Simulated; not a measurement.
# 1000-atom supercell of diamond Si

Wanted: energy and frontier levels of the defect-free cell (PBE and HSE06).

Method: density functional theory, PAW datasets, support functions (linear scaling).

**Experimental background.**

From “Dopant-enhanced solid phase epitaxy in buried amorphous silicon layers”, 2010, arxiv:1007.5372, for a bulk crystal of Si1000 at 0 K: band gap 1.1692 eV.

The runs below are set against these values where they give the same quantity.

## (1) Starting point

1000 atoms (1000 Si); a = 27.164 Å, b = 27.164 Å, c = 27.164 Å, α = 90.00°, β = 90.00°, γ = 90.00°.

Steps to follow: (2) PBE single point at the Γ point alone, on 1 × NVIDIA GB300 Max-Q with 8 threads of Arm Neoverse-V2; (3) HSE06 single point at the Γ point alone, on 1 × NVIDIA GB300 Max-Q with 8 threads of Arm Neoverse-V2.

## (2) Single point with PBE

File in.yaml:

```yaml
crystal:
  lattice:
    - [27.163947, 0.000000, 0.000000]
    - [0.000000, 27.163947, 0.000000]
    - [0.000000, 0.000000, 27.163947]
  atoms:
    - { symbol: Si, position: [0.000000, 0.000000, 0.000000] }
    - { symbol: Si, position: [0.000000, 0.000000, 0.200000] }
    - { symbol: Si, position: [0.000000, 0.000000, 0.400000] }
    - { symbol: Si, position: [0.000000, 0.000000, 0.600000] }
    # ... 996 atom lines left out here ...
kpoints:
  mp_grid: { grid: [1, 1, 1] }
hamiltonian:
  xc: pbe
scf:
  occupations: { method: fermi_dirac, width: 0.01 }
  eigensolver: { kind: { support_functions: { accuracy: medium } } }
  mixing: { beta: 0.4 }
output:
  forces: true
  eigenvalues: true
  populations: true
```

The log of the run:

```text
settings of this run that can trade accuracy for cost: scf.eigensolver.kind.support_functions. Do not mix this run's numbers with those of runs without the same settings; the input reference describes each key
Pseudopotentials: kind: paw
Functional definition: PBE
  parameter kappa = 0.804
  parameter beta = 0.06672455060314922
  exchange = pbe_x(kappa = kappa, mu = beta*pi^2/3)
  correlation = pbe_c(beta = beta)
Crystal: 1000 atoms, lattice volume = 20043.734 Å³
Basis set: ecut = 420 eV, 391871 PW (Γ), exchange–correlation on 384×384×384 points (8 copies of the dense FFT grid, shifted against one another)
Bands: 2400, of which v1, the nominal top of the filled ones, is band 2000 counted from 1 (1999 counted from 0)
Symmetry: 1 space group operations
k-points: 1
Non-local potential: Si, projectors of the file, l = 0: 2, l = 1: 2, l = 2: 2
PAW form: soft (Blöchl's): semilocal exchange-correlation on the pseudo side does not see the compensation charge
PAW one-centre angular grid: Si, 110 points (default); XC on 64 Gauss nodes
Initial density: superposition of atomic densities (chi_scale 0.1, normalization cell)
Initial wavefunctions: pseudopotential atomic-orbital guess
Functional: x = pbe(κ = 0.804, μ = 0.2195149727645171), c = pbe(β = 0.06672455060314922)
SCF iter   1: F=—  HF=-635651.330915 eV  |F-HF|=—  |Δ(HF+E_count)|=         —  Δρ=3.91e-2  dr2=2.62e2  ethr=1.00e-1
preconditioner: auto → Resta (q_TF=auto, 2.086 Å⁻¹)  ε∞=19.6  [insulator: Δε(μ)=1.317 eV  Ē_g=7.697 eV  σ=0.010 eV  W_gap=1.00  n_scr=3070 (ndim 8)  ℏωp=16.6 eV  f_vac=0.000  D(μ)=0.00/eV (n_scr^D=0)  ε∞_Penn≈5.6]
SCF iter   2: F=—  HF=-635843.870900 eV  |F-HF|=—  |Δ(HF+E_count)|=    1.93e2  Δρ=3.41e-2  dr2=2.27e2  ethr=6.56e-3
SCF iter   3: F=—  HF=-635828.287945 eV  |F-HF|=—  |Δ(HF+E_count)|=    1.56e1  Δρ=2.28e-2  dr2=1.09e2  ethr=5.68e-3  κ⁻¹=1.0e0(r=1)
SCF iter   4: F=—  HF=-635804.025391 eV  |F-HF|=—  |Δ(HF+E_count)|=    2.43e1  Δρ=3.29e-3  dr2=2.63e0  ethr=2.73e-3  κ⁻¹=7.2e-5(r=2)
SCF iter   5: F=—  HF=-635806.680554 eV  |F-HF|=—  |Δ(HF+E_count)|=    2.66e0  Δρ=2.53e-3  dr2=8.37e-1  ethr=6.57e-5  κ⁻¹=2.4e-5(r=3)
SCF iter   6: F=—  HF=-635806.849190 eV  |F-HF|=—  |Δ(HF+E_count)|=   1.69e-1  Δρ=3.43e-4  dr2=2.42e-2  ethr=2.09e-5  κ⁻¹=1.3e-6(r=4)
SCF iter   7: F=—  HF=-635806.988481 eV  |F-HF|=—  |Δ(HF+E_count)|=   1.39e-1  Δρ=1.43e-4  dr2=4.02e-3  ethr=6.05e-7  κ⁻¹=2.2e-7(r=5)
SCF iter   8: F=—  HF=-635807.049951 eV  |F-HF|=—  |Δ(HF+E_count)|=   6.15e-2  Δρ=2.58e-5  dr2=1.34e-4  ethr=1.00e-7  κ⁻¹=1.4e-8(r=6)
SCF iter   9: F=—  HF=-635807.094048 eV  |F-HF|=—  |Δ(HF+E_count)|=   4.41e-2  Δρ=6.62e-6  dr2=8.75e-6  ethr=3.35e-9  κ⁻¹=8.6e-10(r=7)
SCF iter  10: F=-635807.127940 eV  HF=-635807.127942 eV  |F-HF|=1.86e-6  |Δ(HF+E_count)|=   3.39e-2  Δρ=3.09e-6  dr2=2.69e-6  ethr=2.19e-10
SCF 1 converged in 10 iterations: F = -635807.585620 eV  dr2 = 2.69e-6
SCF converged after 10 iterations
Stability not checked: this state was not tested for a lower state beside it, because the mixer in use, unlike msr1, does not test its closes by its own steps (another_mixer; see scf.mixing.algorithm and scf.lower_state_search)
Free energy (F): -635807.585620 eV
Harris-Foulkes:  -635807.585622 eV  (|F-HF|=1.86e-6)
Internal energy: -635807.585620 eV  (E = F + TS)
E sigma→0 (E₀):  -635807.585620 eV
Fermi energy:    6.505077 eV
--- Per-component energies (eV) ---
  E_band       = 4629.098751
  E_kinetic    = 40408.413859
  E_local      = -27449.586276  (includes V_loc(G=0)·N_el)
  E_nonlocal   = 26005.129645
  E_grid_corr  = 0.090565  (part of E_nonlocal)
  E_hartree    = 7465.795799
  E_xc         = -55210.849528
  E_vxc        = -46772.786916  (∫ρ·V_xc dr)
  E_paw        = -512804.076887  (= ΣΔE_a)
  E_vpaw       = -2493.514989  (= ΣTr[D̂ρ^β])
  E_aug_tail   = 0.006049  (compensation charges beyond the density's cutoff)
  E_ewald      = -114221.960600
  E_smearing   = -0.000000  (= −TS)
  E_closure    = -0.000000  (closes the sum)
  E_support_correction = -0.457680  (second-order, or where that is not computed along the SCF)
  E_support_correction_error = 4.6e-3  (of E_support_correction; not in F)
  Σ components = -635807.585620   (vs F -635807.585620, Δ=0.00e0)
--- Forces (eV/Å), atoms counted from 1 ---
  atom   1  Si    -0.00022962    -0.00027532    -0.00024191
  atom   2  Si    -0.00019267    -0.00017561     0.00014553
[... 217 atoms left out ...]
  atom 220  Si    -0.00046100    -0.00047971     0.00026085
[... 3 atoms left out ...]
  atom 224  Si    -0.00049500     0.00025737    -0.00048257
[... 19 atoms left out ...]
  atom 244  Si     0.00025936    -0.00049646    -0.00051631
[... 135 atoms left out ...]
  atom 380  Si    -0.00048367    -0.00047730     0.00026149
[... 23 atoms left out ...]
  atom 404  Si     0.00025416    -0.00048953    -0.00050032
[... 241 atoms left out ...]
  atom 646  Si    -0.00049001     0.00027507    -0.00050601
[... 19 atoms left out ...]
  atom 666  Si     0.00025079    -0.00049240    -0.00048514
[... 309 atoms left out ...]
  atom 976  Si     0.00025521    -0.00047238    -0.00048677
[... 24 atoms left out ...]
  max |Σ_I F_I| component: 2.30e-3 eV/Å
--- Band table (eV) ---
  k-point 0: bands = [... 1988 lower levels ..., "6.0412", "6.0412", "6.0412", "6.0412", "6.0412", "6.0412", "6.0412", "6.0412", "6.0412", "6.2180", "6.2180", "6.2180", "6.7990", "6.7990", "6.7990", "6.7991", "6.7991", "6.7991", "6.9288", "6.9288", "6.9288", "6.9288", "6.9288", "6.9288", ... 3 higher levels ...]
--- Löwdin populations: 1000 sites ---
  site symbol       q [e]
     0     Si      3.9626
     1     Si      3.9626
[... 998 atoms left out ...]
  spilling = 0.009339 (of n_electrons = 4000.000000)
```

It took 15 s on 1 × NVIDIA GB300 Max-Q with 8 threads of Arm Neoverse-V2, shared host; peak host memory 5.9 GiB.

Top filled level 6.218 eV, lowest empty level 6.799 eV: 0.58 eV apart at the Γ point alone.

## (3) HSE06 single point

in.yaml: that of step 2 with these lines changed.

```diff
@@ -14,3 +14,3 @@
 hamiltonian:
-  xc: pbe
+  xc: hse06
 scf:
@@ -21,3 +21,2 @@
   forces: true
-  eigenvalues: true
   populations: true
```

From the report of the run (the log itself wasn't saved):

| item | value |
| --- | --- |
| plane waves | 391871 |
| k points | 1 |
| bands | 2400 |
| electrons | 4000 |
| SCF iterations | 11 |
| free energy (eV) | -636293.6260 |
| E at zero smearing (eV) | -636293.6260 |
| Fermi energy (eV) | 6.446 |
| largest force (eV/Å) | 0.000 on atom 376 |

Run time: 51 s. Hardware: 1 × NVIDIA GB300 Max-Q with 8 threads of Arm Neoverse-V2, shared host; peak host memory 9.9 GiB.

Spacing of the frontier levels at the Γ point alone: 1.14 eV (5.881 to 7.018 eV).

## (4) Outcome

| level | time | top filled to lowest empty (eV) | energy (eV/atom) |
| --- | --- | --- | --- |
| PBE | 15 s (GPU) | 0.58 | -635.8076 |
| HSE06 | 51 s (GPU) | 1.14 | -636.2936 |

**In words.** At the same k points, PBE gives a spacing 0.56 eV smaller than the 1.14 eV of HSE06. Measured gap of Si1000: 1.1692 eV (0 K; quoted in “Dopant-enhanced solid phase epitaxy in buried amorphous silicon layers”, 2010, arxiv:1007.5372). PBE gives 0.58 eV (-50.3 %). 3 values of this kind are on record (1.1 to 1.1692 eV); this one was drawn at random among those near their median. Other levels miss it by -3 % (HSE06). The calculated gaps hold no lattice vibrations or excitons. The price of HSE06 is about 3.4 times the time of PBE here. With one k point the spacing samples only the states that fold onto it, so it can exceed the gap over the zone.
